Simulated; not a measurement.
# YTl: single points about a listed cell

Aim: see how energy, forces, stress and gap of YTl answer to moves of single atoms, further strains and shifts, swapped elements. Nothing is relaxed unless a step says so.

Method: DFT PBE, scalar-relativistic, plane waves, PAW.

1 further run of the same task is left out (set aside as unsound or not needed).

### Step 1. The starting structure

It takes space group Pm-3m (No. 221, cubic). Conventional cell: a = 3.751 Å, b = 3.751 Å, c = 3.751 Å, α = 90.00°, β = 90.00°, γ = 90.00°. Y (site symmetry m-3m) is surrounded by 8 Tl at 3.25 Å. Tl (site symmetry m-3m) is surrounded by 8 Y at 3.25 Å.

As a file:

```
Y Tl
1.0
     3.75100    0.00000    0.00000
     0.00000    3.75100    0.00000
     0.00000    0.00000    3.75100
Y Tl
1 1
Cartesian
  1.8755 1.8755 1.8755
  0.0000 0.0000 0.0000
```

The structure comes from the Crystallography Open Database.

### Step 2. A change within a subgroup

The change: strain xx, yy, zz, yz, xz, xy = +3.4, +3.4, +3.4, -6.0, +6.0, -6.0 %.

input.yaml reads:

```yaml
crystal:
  lattice:
    - [3.87988436, -0.22506, 0.22506]
    - [-0.22506, 3.87988436, -0.22506]
    - [0.22506, -0.22506, 3.87988436]
  atoms:
    - { symbol: "Y", position: [0.5, 0.5, 0.5] }
    - { symbol: Tl, position: [0.0, 0.0, 0.0] }
basis:
  ecutwfc: 420
kpoints:
  mp_grid: { grid: [9, 9, 9] }
hamiltonian:
  xc: pbe
scf:
  occupations: { method: gaussian, width: 0.1 }
output:
  forces: true
  stress: true
  eigenvalues: true
```

Command:

```
$ dft run input.yaml --threads 1 --pin off --max-ram 1331MiB --backend cpu --events-out ev --progress --plain --runs-dir out
```

Standard output, shortened:

```text
Warning: RAYON_NUM_THREADS=1 ignored (pool sized by the plan → 1); use --threads N
[...]
Pseudopotentials: kind: paw
Pseudopotential: Y, paw, valence charge 11, recommended cutoff 420 eV (normal), Y.paw
Pseudopotential: Tl, paw, valence charge 13, recommended cutoff 420 eV (normal), Tl.paw
Functional definition: PBE
[...]
Crystal: 2 atoms, lattice volume = 57.839 Å³
Basis set: ecut = 420 eV, 1149 PW (Γ), exchange–correlation on 54×54×54 points (8 copies of the dense FFT grid, shifted against one another)
Bands: 16, of which v1, the nominal top of the filled ones, is band 12 counted from 1 (11 counted from 0)
Symmetry: 12 space group operations
Space group: R-3m (ITA 166), of the structure as read, at distance tolerance 3.9e-5 Å
k-points: 85 of 729
[...]
SCF iter   1: F=—  HF=-15293.489237 eV  |F-HF|=—  |Δ(HF+E_count)|=         —  Δρ=1.86e-3  dr2=1.87e-3  ethr=1.77e-3  ⟨swp⟩=5.5  Hψ=6090  notcnv=0
[...]
SCF iter   6: F=-15293.488351 eV  HF=-15293.488351 eV  |F-HF|=1.19e-9  |Δ(HF+E_count)|=   4.58e-8  Δρ=3.47e-6  dr2=6.44e-9  ethr=4.17e-10  ⟨swp⟩=4.0  Hψ=3992  notcnv=0
[...]
SCF converged after 6 iterations
Free energy (F): -15293.488351 eV
[...]
E sigma→0 (E₀):  -15293.484000 eV
Entropy (-TS):   -0.008702 eV (-4.351 meV/atom)
Fermi energy:    10.671576 eV
[...]
--- Forces (eV/Å), atoms counted from 1 ---
  atom   1  Y      0.00000000     0.00000000     0.00000000
  atom   2  Tl    -0.00000000     0.00000000     0.00000000
[...]
--- Stress (GPa, compression-positive) ---
       -1.029136       0.738777      -0.738777
        0.738777      -1.029136       0.738777
       -0.738777       0.738777      -1.029136
  P = ⅓ Tr σ = -1.0291 GPa (-10.291 kbar)
--- Band table (eV; the first three rows and the last of 85) ---
  k-point 0: bands = ["-32.5104", "-12.4462", "-12.4462", "-12.4003", "-0.7316", "-0.7316", "-0.6109", "-0.6109", "-0.5037", "2.2617", "10.8498", "10.8498", "13.5757", "13.6475", "13.6475", "13.8078"]
[...]
```

It took 1.9 s on 1 thread of an x86-64 CPU, shared host; peak memory 0.39 GiB.

### Step 3. One element swapped, cell strained: Tl → B, first probe

The change: B takes all sites of Tl, and lengths are scaled by 0.891 as a first guess of the size; strain xx, yy, zz, yz, xz, xy = -3.7, -3.7, -3.7, +0.0, +0.0, +0.0 %.

input.yaml reads:

```yaml
crystal:
  lattice:
    - [3.2168301897, 0.0, 0.0]
    - [0.0, 3.2168301897, 0.0]
    - [0.0, 0.0, 3.2168301897]
  atoms:
    - { symbol: "Y", position: [0.5, 0.5, 0.5] }
    - { symbol: B, position: [0.0, 0.0, 0.0] }
basis:
  ecutwfc: 420
kpoints:
  mp_grid: { grid: [6, 6, 6] }
hamiltonian:
  xc: pbe
scf:
  occupations: { method: gaussian, width: 0.1 }
output:
  forces: true
  stress: true
  eigenvalues: true
```

Command:

```
$ dft run input.yaml --threads 1 --pin off --max-ram 1331MiB --backend cpu --events-out ev --progress --plain --runs-dir out
```

Standard output, shortened:

```text
[...]
SCF converged after 6 iterations
Free energy (F): -4004.110721 eV
[...]
E sigma→0 (E₀):  -4004.107231 eV
Entropy (-TS):   -0.006980 eV (-3.490 meV/atom)
Fermi energy:    11.299941 eV
[...]
--- Forces (eV/Å), atoms counted from 1 ---
  atom   1  Y      0.00000000    -0.00000000    -0.00000000
  atom   2  B     -0.00000000     0.00000000     0.00000000
[...]
--- Stress (GPa, compression-positive) ---
        0.003148      -0.000000       0.000000
       -0.000000       0.003148      -0.000000
       -0.000000       0.000000       0.003148
  P = ⅓ Tr σ = 0.0031 GPa (0.031 kbar)
--- Band table (eV; the first three rows and the last of 20) ---
  k-point 0: bands = ["-30.6580", "-10.3193", "-10.3193", "-10.3193", "2.8843", "11.0088", "11.0088", "13.7766", "13.7766", "13.7766", "17.2144"]
[...]
```

Run time: 0.41 s. Hardware: 1 thread of an x86-64 CPU, shared host; peak memory 0.3 GiB.

### Step 4. One element swapped, cell strained: Tl → B

input.yaml: that of step 3 with these lines changed.

```diff
@@ -11,3 +11,3 @@
 kpoints:
-  mp_grid: { grid: [6, 6, 6] }
+  mp_grid: { grid: [14, 14, 14] }
 hamiltonian:
```

Command:

```
$ dft run input.yaml --threads 1 --pin off --max-ram 1331MiB --backend cpu --events-out ev --progress --plain --runs-dir out
```

Standard output, shortened:

```text
Warning: RAYON_NUM_THREADS=1 ignored (pool sized by the plan → 1); use --threads N
[...]
[... 2 set-up lines as earlier in the session ...]
Pseudopotential: B, paw, valence charge 3, recommended cutoff 420 eV (normal), B.paw
[... 1 set-up line as earlier in the session ...]
[...]
Crystal: 2 atoms, lattice volume = 33.288 Å³
Basis set: ecut = 420 eV, 619 PW (Γ), exchange–correlation on 48×48×48 points (8 copies of the dense FFT grid, shifted against one another)
Bands: 11, of which v1, the nominal top of the filled ones, is band 7 counted from 1 (6 counted from 0)
Symmetry: 48 space group operations
Space group: Pm-3m (ITA 221), of the structure as read, at distance tolerance 3.2e-5 Å
k-points: 120 of 2744
[...]
SCF iter   1: F=—  HF=-4004.132614 eV  |F-HF|=—  |Δ(HF+E_count)|=         —  Δρ=4.29e-3  dr2=1.13e-2  ethr=1.77e-3  ⟨swp⟩=5.0  Hψ=6949  notcnv=0
[...]
SCF iter   6: F=-4004.130229 eV  HF=-4004.130229 eV  |F-HF|=1.64e-11  |Δ(HF+E_count)|=   7.68e-9  Δρ=5.26e-7  dr2=4.31e-11  ethr=6.96e-11  ⟨swp⟩=1.2  Hψ=4000  notcnv=0
[...]
SCF converged after 6 iterations
Free energy (F): -4004.130229 eV
[...]
E sigma→0 (E₀):  -4004.129005 eV
Entropy (-TS):   -0.002448 eV (-1.224 meV/atom)
Fermi energy:    11.419721 eV
[...]
--- Forces (eV/Å), atoms counted from 1 ---
  atom   1  Y      0.00000000    -0.00000000    -0.00000000
  atom   2  B     -0.00000000     0.00000000     0.00000000
[...]
--- Stress (GPa, compression-positive) ---
       -0.188589       0.000000      -0.000000
        0.000000      -0.188589       0.000000
        0.000000       0.000000      -0.188589
  P = ⅓ Tr σ = -0.1886 GPa (-1.886 kbar)
--- Band table (eV; the first three rows and the last of 120) ---
  k-point 0: bands = ["-30.6457", "-10.3077", "-10.3077", "-10.3077", "2.8772", "11.0137", "11.0137", "13.7651", "13.7651", "13.7651", "17.2224"]
[...]
```

Wall time 1.2 s (1 thread of an x86-64 CPU, shared host); peak memory 0.35 GiB.

### Step 5. One atom moved

Against the listed cell: atom 1 (Y) moved by 0.04 Å.

input.yaml reads:

```yaml
crystal:
  lattice:
    - [3.751, 0.0, 0.0]
    - [0.0, 3.751, 0.0]
    - [0.0, 0.0, 3.751]
  atoms:
    - { symbol: "Y", position: [0.4978272461, 0.4907971208, 0.4926179685] }
    - { symbol: Tl, position: [0.0, 0.0, 0.0] }
basis:
  ecutwfc: 420
kpoints:
  mp_grid: { grid: [10, 10, 10] }
hamiltonian:
  xc: pbe
scf:
  occupations: { method: gaussian, width: 0.1 }
output:
  forces: true
  stress: true
  eigenvalues: true
```

Command:

```
$ dft run input.yaml --threads 1 --pin off --max-ram 1331MiB --backend cpu --events-out ev --progress --plain --runs-dir out
```

Standard output, shortened:

```text
Warning: RAYON_NUM_THREADS=1 ignored (pool sized by the plan → 1); use --threads N
[...]
[... 4 set-up lines as earlier in the session ...]
[...]
Crystal: 2 atoms, lattice volume = 52.777 Å³
Basis set: ecut = 420 eV, 1021 PW (Γ), exchange–correlation on 54×54×54 points (8 copies of the dense FFT grid, shifted against one another)
Bands: 16, of which v1, the nominal top of the filled ones, is band 12 counted from 1 (11 counted from 0)
Symmetry: 1 space group operations
Space group: P1 (ITA 1), of the structure as read, at distance tolerance 3.8e-5 Å
k-points: 504 of 1000 (time reversal used)
[...]
SCF iter   1: F=—  HF=-15293.563388 eV  |F-HF|=—  |Δ(HF+E_count)|=         —  Δρ=2.40e-3  dr2=7.74e-3  ethr=1.77e-3  ⟨swp⟩=5.3  Hψ=36376  notcnv=0
[...]
SCF iter   6: F=-15293.560172 eV  HF=-15293.560172 eV  |F-HF|=6.64e-9  |Δ(HF+E_count)|=   1.31e-7  Δρ=8.99e-6  dr2=3.05e-8  ethr=4.17e-10  ⟨swp⟩=4.8  Hψ=28897  notcnv=0
[...]
SCF converged after 6 iterations
Free energy (F): -15293.560172 eV
[...]
E sigma→0 (E₀):  -15293.556011 eV
Entropy (-TS):   -0.008322 eV (-4.161 meV/atom)
Fermi energy:    12.092730 eV
[...]
--- Forces (eV/Å), atoms counted from 1 ---
  atom   1  Y      0.02065700     0.08737444     0.07012305
  atom   2  Tl    -0.02065870    -0.08738159    -0.07012883
[...]
--- Stress (GPa, compression-positive) ---
        2.589579       0.009028       0.007253
        0.009028       2.577169       0.030588
        0.007253       0.030588       2.581862
  P = ⅓ Tr σ = 2.5829 GPa (25.829 kbar)
--- Band table (eV; the first three rows and the last of 504) ---
  k-point 0: bands = ["-30.9421", "-10.8669", "-10.8665", "-10.8662", "0.3835", "0.3837", "0.6276", "0.6287", "0.6289", "3.1043", "11.9687", "11.9722", "15.2176", "15.2228", "15.2349", "15.6232"]
[...]
```

Run time: 15 s. Hardware: 1 thread of an x86-64 CPU, shared host; peak memory 0.72 GiB.

### Step 6. All points side by side

```
step                                        case  energy (meV/atom)  pressure (GPa)  largest force (eV/Å)  gap on the mesh (eV)
   2                  a change within a subgroup               +0.0            -1.0                  0.00                  0.00
   4  one element swapped, cell strained: Tl → B                n/a            -0.2                  0.00                  0.00
   5                              one atom moved             -36.0*             2.6                  0.11                  0.00
```

Energies are counted from step 2, with the smearing taken to zero; a star marks another k mesh, which can shift energies by itself, so starred rows don't rank against the others. Other atoms or functionals have another zero of energy (n/a). A gap of 0.00 means none on the mesh at this level.

What this shows: Among the distorted cells of the listed formula and level the largest force, 0.11 eV/Å, comes in step 5, shared by 2 atoms. The distorted cells of the listed formula and level show no gap on the mesh. Spin-orbit coupling is left out for Tl.
